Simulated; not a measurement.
# GeN₂ (triplet): PBE, BLYP, r2SCAN, B97M-V, PBE0, B3LYP, wB97M-V, B2PLYP over vertical spin and charge gaps, def2-QZVPP, part 2 of 3

Gaussian basis; def2-QZVPP, all electrons in the functionals, frozen cores in the correlation of double hybrids and RPA. The steps go on from the part before.

## Step 14: B97M-V, charge 0, triplet

in.yaml reads:

```yaml
crystal:
  periodic: [false, false, false]
  atoms:
    - {symbol: Ge, position_ang: [0.000000, 0.000000, 1.679400]}
    - {symbol: N, position_ang: [0.000000, 0.000000, -0.281900]}
    - {symbol: N, position_ang: [0.000000, 0.000000, -1.397500]}
basis:
  gaussian: {orbitals: "def2-QZVPP.json"}
magnetization: {spin_polarized: true, initial_magnetization: 2}
hamiltonian: {xc: {name: B97M-V}}
```

Command:

```console
dft run in.yaml --threads 1 --pin off --events-out ev --progress --plain --max-ram 2393MiB
```

Log, shortened:

```text
Functional definition: B97M-V
  name "B97M-V"
  cite "Mardirossian & Head-Gordon, J. Chem. Phys. 142, 074111 (2015) doi:10.1063/1.4907719"
  cite "Becke, J. Chem. Phys. 107, 8554 (1997) doi:10.1063/1.475007"
  cite "Vydrov & Van Voorhis, J. Chem. Phys. 133, 244103 (2010) doi:10.1063/1.3521275"
  # Of w^i u^j: cxij and so on, Table III.
[...]
  gx(w, u) = cx00 + cx01*u + cx02*u^2 + (cx10 + cx11*u)*w
[...]
  gos(w, u) = cos00 + cos01*u + cos03*u^3 + cos10*w + cos32*w^3*u^2
[...]
      + integral(e_c_pw_mod_opposite_spin*gos(b97_w_opposite, b97_u_opposite)) + vv10(b, c)
843 factors; their error is unknown
[...]
mean field -59487.96203445 eV, -2186.1422823771 hartree, gradient 3.0e-5 eV, S^2 2.010311; 0 other end points of the search recorded, 0 dependent functions left out
reference -59487.96208483 eV, -2186.1422842286 hartree; 24, 22 occupied and 179, 181 virtual orbitals, 843 factors
Total energy: -59487.96208483 eV, -2186.1422842286 hartree
```

Run time: 13 s. Hardware: 1 thread of Arm Neoverse V2, shared host; peak memory 0.33 GiB.

From the report: ⟨S²⟩ of the determinant 2.010 (pure triplet: 2.00).

## Step 15: B97M-V, charge 0, singlet

Edit in.yaml of step 14 so:

```diff
@@ -8,3 +8,3 @@
   gaussian: {orbitals: "def2-QZVPP.json"}
-magnetization: {spin_polarized: true, initial_magnetization: 2}
+magnetization: {spin_polarized: true, initial_magnetization: 0}
 hamiltonian: {xc: {name: B97M-V}}
```

The command is unchanged.

Log, shortened:

```text
Functional definition: B97M-V
  name "B97M-V"
  cite "Mardirossian & Head-Gordon, J. Chem. Phys. 142, 074111 (2015) doi:10.1063/1.4907719"
  cite "Becke, J. Chem. Phys. 107, 8554 (1997) doi:10.1063/1.475007"
  cite "Vydrov & Van Voorhis, J. Chem. Phys. 133, 244103 (2010) doi:10.1063/1.3521275"
  # Of w^i u^j: cxij and so on, Table III.
[...]
  gx(w, u) = cx00 + cx01*u + cx02*u^2 + (cx10 + cx11*u)*w
[...]
  gos(w, u) = cos00 + cos01*u + cos03*u^3 + cos10*w + cos32*w^3*u^2
[...]
      + integral(e_c_pw_mod_opposite_spin*gos(b97_w_opposite, b97_u_opposite)) + vv10(b, c)
843 factors; their error is unknown
[...]
mean field -59487.73882646 eV, -2186.1340796349 hartree, gradient 2.1e-5 eV, S^2 1.008809; 7 other end points of the search recorded, 0 dependent functions left out
reference -59487.73887435 eV, -2186.1340813946 hartree; 23, 23 occupied and 180, 180 virtual orbitals, 843 factors
Total energy: -59487.73887435 eV, -2186.1340813946 hartree
```

Run time: 94 s. Hardware: 1 thread of Arm Neoverse V2, shared host; peak memory 0.57 GiB.

From the report: ⟨S²⟩ of the determinant 1.009 (pure singlet: 0.00). The determinant is far from a pure spin state, so its energy mixes those of several spin states (harmless only where they are near-degenerate, as at dissociation).

From charge 0, triplet: +21.5 kJ/mol.

## Step 16: B97M-V, charge 1, doublet

Edit in.yaml of step 15 so:

```diff
@@ -8,3 +8,4 @@
   gaussian: {orbitals: "def2-QZVPP.json"}
-magnetization: {spin_polarized: true, initial_magnetization: 0}
+total_charge: 1
+magnetization: {spin_polarized: true, initial_magnetization: 1}
 hamiltonian: {xc: {name: B97M-V}}
```

Launched as before.

Log, shortened:

```text
Functional definition: B97M-V
  name "B97M-V"
  cite "Mardirossian & Head-Gordon, J. Chem. Phys. 142, 074111 (2015) doi:10.1063/1.4907719"
  cite "Becke, J. Chem. Phys. 107, 8554 (1997) doi:10.1063/1.475007"
  cite "Vydrov & Van Voorhis, J. Chem. Phys. 133, 244103 (2010) doi:10.1063/1.3521275"
  # Of w^i u^j: cxij and so on, Table III.
[...]
  gx(w, u) = cx00 + cx01*u + cx02*u^2 + (cx10 + cx11*u)*w
[...]
  gos(w, u) = cos00 + cos01*u + cos03*u^3 + cos10*w + cos32*w^3*u^2
[...]
      + integral(e_c_pw_mod_opposite_spin*gos(b97_w_opposite, b97_u_opposite)) + vv10(b, c)
843 factors; their error is unknown
[...]
mean field -59480.13929974 eV, -2185.8548021791 hartree, gradient 5.9e-5 eV, S^2 0.755094; 2 other end points of the search recorded, 0 dependent functions left out
reference -59480.13935318 eV, -2185.8548041430 hartree; 23, 22 occupied and 180, 181 virtual orbitals, 843 factors
Total energy: -59480.13935318 eV, -2185.8548041430 hartree
```

It took 22 s on 1 thread of Arm Neoverse V2, shared host; peak memory 0.46 GiB.

From the report: ⟨S²⟩ of the determinant 0.755 (pure doublet: 0.75).

From charge 0, triplet: +754.8 kJ/mol.

## Step 17: B97M-V, charge 1, quartet

Edit in.yaml of step 16 so:

```diff
@@ -9,3 +9,3 @@
 total_charge: 1
-magnetization: {spin_polarized: true, initial_magnetization: 1}
+magnetization: {spin_polarized: true, initial_magnetization: 3}
 hamiltonian: {xc: {name: B97M-V}}
```

Launched as before.

Log, shortened:

```text
Functional definition: B97M-V
  name "B97M-V"
  cite "Mardirossian & Head-Gordon, J. Chem. Phys. 142, 074111 (2015) doi:10.1063/1.4907719"
  cite "Becke, J. Chem. Phys. 107, 8554 (1997) doi:10.1063/1.475007"
  cite "Vydrov & Van Voorhis, J. Chem. Phys. 133, 244103 (2010) doi:10.1063/1.3521275"
  # Of w^i u^j: cxij and so on, Table III.
[...]
  gx(w, u) = cx00 + cx01*u + cx02*u^2 + (cx10 + cx11*u)*w
[...]
  gos(w, u) = cos00 + cos01*u + cos03*u^3 + cos10*w + cos32*w^3*u^2
[...]
      + integral(e_c_pw_mod_opposite_spin*gos(b97_w_opposite, b97_u_opposite)) + vv10(b, c)
843 factors; their error is unknown
[...]
mean field -59475.80913687 eV, -2185.6956716285 hartree, gradient 3.5e-5 eV, S^2 3.754891; 0 other end points of the search recorded, 0 dependent functions left out
reference -59475.80919250 eV, -2185.6956736730 hartree; 24, 21 occupied and 179, 182 virtual orbitals, 843 factors
Total energy: -59475.80919250 eV, -2185.6956736730 hartree
```

It took 15 s on 1 thread of Arm Neoverse V2, shared host; peak memory 0.33 GiB.

From the report: ⟨S²⟩ of the determinant 3.755 (pure quartet: 3.75).

From charge 0, triplet: +1172.6 kJ/mol.

## Step 18: PBE0, charge 0, triplet

Edit in.yaml of step 17 so:

```diff
@@ -8,4 +8,4 @@
   gaussian: {orbitals: "def2-QZVPP.json"}
-total_charge: 1
-magnetization: {spin_polarized: true, initial_magnetization: 3}
-hamiltonian: {xc: {name: B97M-V}}
+magnetization: {spin_polarized: true, initial_magnetization: 2}
+hamiltonian: {xc: {name: PBE0}}
+output: {orbitals: {seedname: orbitals}}
```

The command is unchanged.

Log, shortened:

```text
Functional definition: PBE0
  name "PBE0"
  cite "Adamo & Barone, J. Chem. Phys. 110, 6158 (1999) doi:10.1063/1.478522"
  cite "Perdew, Burke & Ernzerhof, Phys. Rev. Lett. 77, 3865 (1996) doi:10.1103/PhysRevLett.77.3865"
  parent pbe
[...]
890 factors; their error is unknown
[...]
mean field -59488.70658070 eV, -2186.1696439470 hartree, gradient 1.4e-5 eV, S^2 2.015192; 0 other end points of the search recorded, 0 dependent functions left out
reference -59488.70660489 eV, -2186.1696448360 hartree; 24, 22 occupied and 179, 181 virtual orbitals, 890 factors
Total energy: -59488.70660489 eV, -2186.1696448360 hartree
```

Run time: 7 s. Hardware: 1 thread of Arm Neoverse V2, shared host; peak memory 0.44 GiB.

From the report: ⟨S²⟩ of the determinant 2.015 (pure triplet: 2.00).

## Step 19: PBE0, charge 0, singlet

Edit in.yaml of step 18 so:

```diff
@@ -8,3 +8,3 @@
   gaussian: {orbitals: "def2-QZVPP.json"}
-magnetization: {spin_polarized: true, initial_magnetization: 2}
+magnetization: {spin_polarized: true, initial_magnetization: 0}
 hamiltonian: {xc: {name: PBE0}}
```

The command is unchanged.

Log, shortened:

```text
Functional definition: PBE0
  name "PBE0"
  cite "Adamo & Barone, J. Chem. Phys. 110, 6158 (1999) doi:10.1063/1.478522"
  cite "Perdew, Burke & Ernzerhof, Phys. Rev. Lett. 77, 3865 (1996) doi:10.1103/PhysRevLett.77.3865"
  parent pbe
[...]
890 factors; their error is unknown
[...]
mean field -59488.46919059 eV, -2186.1609200217 hartree, gradient 2.4e-5 eV, S^2 1.011778; 4 other end points of the search recorded, 0 dependent functions left out
reference -59488.46921341 eV, -2186.1609208600 hartree; 23, 23 occupied and 180, 180 virtual orbitals, 890 factors
Total energy: -59488.46921341 eV, -2186.1609208600 hartree
```

It took 27 s on 1 thread of Arm Neoverse V2, shared host; peak memory 0.5 GiB.

From the report: ⟨S²⟩ of the determinant 1.012 (pure singlet: 0.00). The determinant is far from a pure spin state, so its energy mixes those of several spin states (harmless only where they are near-degenerate, as at dissociation).

From charge 0, triplet: +22.9 kJ/mol.

## Step 20: PBE0, charge 1, doublet

Edit in.yaml of step 19 so:

```diff
@@ -8,3 +8,4 @@
   gaussian: {orbitals: "def2-QZVPP.json"}
-magnetization: {spin_polarized: true, initial_magnetization: 0}
+total_charge: 1
+magnetization: {spin_polarized: true, initial_magnetization: 1}
 hamiltonian: {xc: {name: PBE0}}
```

Launched as before.

Log, shortened:

```text
Functional definition: PBE0
  name "PBE0"
  cite "Adamo & Barone, J. Chem. Phys. 110, 6158 (1999) doi:10.1063/1.478522"
  cite "Perdew, Burke & Ernzerhof, Phys. Rev. Lett. 77, 3865 (1996) doi:10.1103/PhysRevLett.77.3865"
  parent pbe
[...]
890 factors; their error is unknown
[...]
mean field -59480.78879604 eV, -2185.8786707278 hartree, gradient 2.0e-5 eV, S^2 0.757339; 0 other end points of the search recorded, 0 dependent functions left out
reference -59480.78882524 eV, -2185.8786718008 hartree; 23, 22 occupied and 180, 181 virtual orbitals, 890 factors
Total energy: -59480.78882524 eV, -2185.8786718008 hartree
```

Run time: 7 s. Hardware: 1 thread of Arm Neoverse V2, shared host; peak memory 0.44 GiB.

From the report: ⟨S²⟩ of the determinant 0.757 (pure doublet: 0.75).

From charge 0, triplet: +763.9 kJ/mol.

## Step 21: PBE0, charge 1, quartet

Edit in.yaml of step 20 so:

```diff
@@ -9,3 +9,3 @@
 total_charge: 1
-magnetization: {spin_polarized: true, initial_magnetization: 1}
+magnetization: {spin_polarized: true, initial_magnetization: 3}
 hamiltonian: {xc: {name: PBE0}}
```

The command is unchanged.

Log, shortened:

```text
Functional definition: PBE0
  name "PBE0"
  cite "Adamo & Barone, J. Chem. Phys. 110, 6158 (1999) doi:10.1063/1.478522"
  cite "Perdew, Burke & Ernzerhof, Phys. Rev. Lett. 77, 3865 (1996) doi:10.1103/PhysRevLett.77.3865"
  parent pbe
[...]
890 factors; their error is unknown
[...]
mean field -59476.73312257 eV, -2185.7296274767 hartree, gradient 1.2e-5 eV, S^2 3.756600; 0 other end points of the search recorded, 0 dependent functions left out
reference -59476.73315363 eV, -2185.7296286180 hartree; 24, 21 occupied and 179, 182 virtual orbitals, 890 factors
Total energy: -59476.73315363 eV, -2185.7296286180 hartree
```

Wall time 7 s (1 thread of Arm Neoverse V2, shared host); peak memory 0.44 GiB.

From the report: ⟨S²⟩ of the determinant 3.757 (pure quartet: 3.75).

From charge 0, triplet: +1155.3 kJ/mol.

## Step 22: B3LYP, charge 0, triplet

in.yaml reads:

```yaml
crystal:
  periodic: [false, false, false]
  atoms:
    - {symbol: Ge, position_ang: [0.000000, 0.000000, 1.679400]}
    - {symbol: N, position_ang: [0.000000, 0.000000, -0.281900]}
    - {symbol: N, position_ang: [0.000000, 0.000000, -1.397500]}
basis:
  gaussian: {orbitals: "def2-QZVPP.json"}
magnetization: {spin_polarized: true, initial_magnetization: 2}
hamiltonian: {xc: {name: B3LYP}}
```

Launched as before.

Log, shortened:

```text
Functional definition: B3LYP
  name "B3LYP"
  cite "Stephens, Devlin, Chabalowski & Frisch, J. Phys. Chem. 98, 11623 (1994) doi:10.1021/j100096a001"
  cite "Becke, Phys. Rev. A 38, 3098 (1988) doi:10.1103/PhysRevA.38.3098"
  cite "Lee, Yang & Parr, Phys. Rev. B 37, 785 (1988) doi:10.1103/PhysRevB.37.785"
  cite "Vosko, Wilk & Nusair, Can. J. Phys. 58, 1200 (1980) doi:10.1139/p80-159"
[...]
890 factors; their error is unknown
[...]
mean field -59500.59066010 eV, -2186.6063758097 hartree, gradient 7.0e-5 eV, S^2 2.010628; 0 other end points of the search recorded, 0 dependent functions left out
reference -59500.59085140 eV, -2186.6063828398 hartree; 24, 22 occupied and 179, 181 virtual orbitals, 890 factors
Total energy: -59500.59085140 eV, -2186.6063828398 hartree
```

It took 7 s on 1 thread of Arm Neoverse V2, shared host; peak memory 0.46 GiB.

From the report: ⟨S²⟩ of the determinant 2.011 (pure triplet: 2.00).

## Step 23: B3LYP, charge 0, singlet

Edit in.yaml of step 22 so:

```diff
@@ -8,3 +8,3 @@
   gaussian: {orbitals: "def2-QZVPP.json"}
-magnetization: {spin_polarized: true, initial_magnetization: 2}
+magnetization: {spin_polarized: true, initial_magnetization: 0}
 hamiltonian: {xc: {name: B3LYP}}
```

Same command.

Log, shortened:

```text
Functional definition: B3LYP
  name "B3LYP"
  cite "Stephens, Devlin, Chabalowski & Frisch, J. Phys. Chem. 98, 11623 (1994) doi:10.1021/j100096a001"
  cite "Becke, Phys. Rev. A 38, 3098 (1988) doi:10.1103/PhysRevA.38.3098"
  cite "Lee, Yang & Parr, Phys. Rev. B 37, 785 (1988) doi:10.1103/PhysRevB.37.785"
  cite "Vosko, Wilk & Nusair, Can. J. Phys. 58, 1200 (1980) doi:10.1139/p80-159"
[...]
890 factors; their error is unknown
[...]
mean field -59500.41420023 eV, -2186.5998910292 hartree, gradient 2.5e-5 eV, S^2 1.007905; 4 other end points of the search recorded, 0 dependent functions left out
reference -59500.41439181 eV, -2186.5998980695 hartree; 23, 23 occupied and 180, 180 virtual orbitals, 890 factors
Total energy: -59500.41439181 eV, -2186.5998980695 hartree
```

Run time: 26 s. Hardware: 1 thread of Arm Neoverse V2, shared host; peak memory 0.5 GiB.

From the report: ⟨S²⟩ of the determinant 1.008 (pure singlet: 0.00). The determinant is far from a pure spin state, so its energy mixes those of several spin states (harmless only where they are near-degenerate, as at dissociation).

From charge 0, triplet: +17.0 kJ/mol.

## Step 24: B3LYP, charge 1, doublet

Edit in.yaml of step 23 so:

```diff
@@ -8,3 +8,4 @@
   gaussian: {orbitals: "def2-QZVPP.json"}
-magnetization: {spin_polarized: true, initial_magnetization: 0}
+total_charge: 1
+magnetization: {spin_polarized: true, initial_magnetization: 1}
 hamiltonian: {xc: {name: B3LYP}}
```

Same command.

Log, shortened:

```text
Functional definition: B3LYP
  name "B3LYP"
  cite "Stephens, Devlin, Chabalowski & Frisch, J. Phys. Chem. 98, 11623 (1994) doi:10.1021/j100096a001"
  cite "Becke, Phys. Rev. A 38, 3098 (1988) doi:10.1103/PhysRevA.38.3098"
  cite "Lee, Yang & Parr, Phys. Rev. B 37, 785 (1988) doi:10.1103/PhysRevB.37.785"
  cite "Vosko, Wilk & Nusair, Can. J. Phys. 58, 1200 (1980) doi:10.1139/p80-159"
[...]
890 factors; their error is unknown
[...]
mean field -59492.70634259 eV, -2186.3166324856 hartree, gradient 8.1e-5 eV, S^2 0.755215; 1 other end points of the search recorded, 0 dependent functions left out
reference -59492.70654827 eV, -2186.3166400440 hartree; 23, 22 occupied and 180, 181 virtual orbitals, 890 factors
Total energy: -59492.70654827 eV, -2186.3166400440 hartree
```

It took 11 s on 1 thread of Arm Neoverse V2, shared host; peak memory 0.45 GiB.

From the report: ⟨S²⟩ of the determinant 0.755 (pure doublet: 0.75).

From charge 0, triplet: +760.7 kJ/mol.

## Step 25: B3LYP, charge 1, quartet

Edit in.yaml of step 24 so:

```diff
@@ -9,3 +9,3 @@
 total_charge: 1
-magnetization: {spin_polarized: true, initial_magnetization: 1}
+magnetization: {spin_polarized: true, initial_magnetization: 3}
 hamiltonian: {xc: {name: B3LYP}}
```

Launched as before.

Log, shortened:

```text
Functional definition: B3LYP
  name "B3LYP"
  cite "Stephens, Devlin, Chabalowski & Frisch, J. Phys. Chem. 98, 11623 (1994) doi:10.1021/j100096a001"
  cite "Becke, Phys. Rev. A 38, 3098 (1988) doi:10.1103/PhysRevA.38.3098"
  cite "Lee, Yang & Parr, Phys. Rev. B 37, 785 (1988) doi:10.1103/PhysRevB.37.785"
  cite "Vosko, Wilk & Nusair, Can. J. Phys. 58, 1200 (1980) doi:10.1139/p80-159"
[...]
890 factors; their error is unknown
[...]
mean field -59488.27058450 eV, -2186.1536213824 hartree, gradient 6.5e-6 eV, S^2 3.755552; 0 other end points of the search recorded, 0 dependent functions left out
reference -59488.27079027 eV, -2186.1536289443 hartree; 24, 21 occupied and 179, 182 virtual orbitals, 890 factors
Total energy: -59488.27079027 eV, -2186.1536289443 hartree
```

Run time: 8 s. Hardware: 1 thread of Arm Neoverse V2, shared host; peak memory 0.44 GiB.

From the report: ⟨S²⟩ of the determinant 3.756 (pure quartet: 3.75).

From charge 0, triplet: +1188.7 kJ/mol.

(Continued in part 3 of 3.)
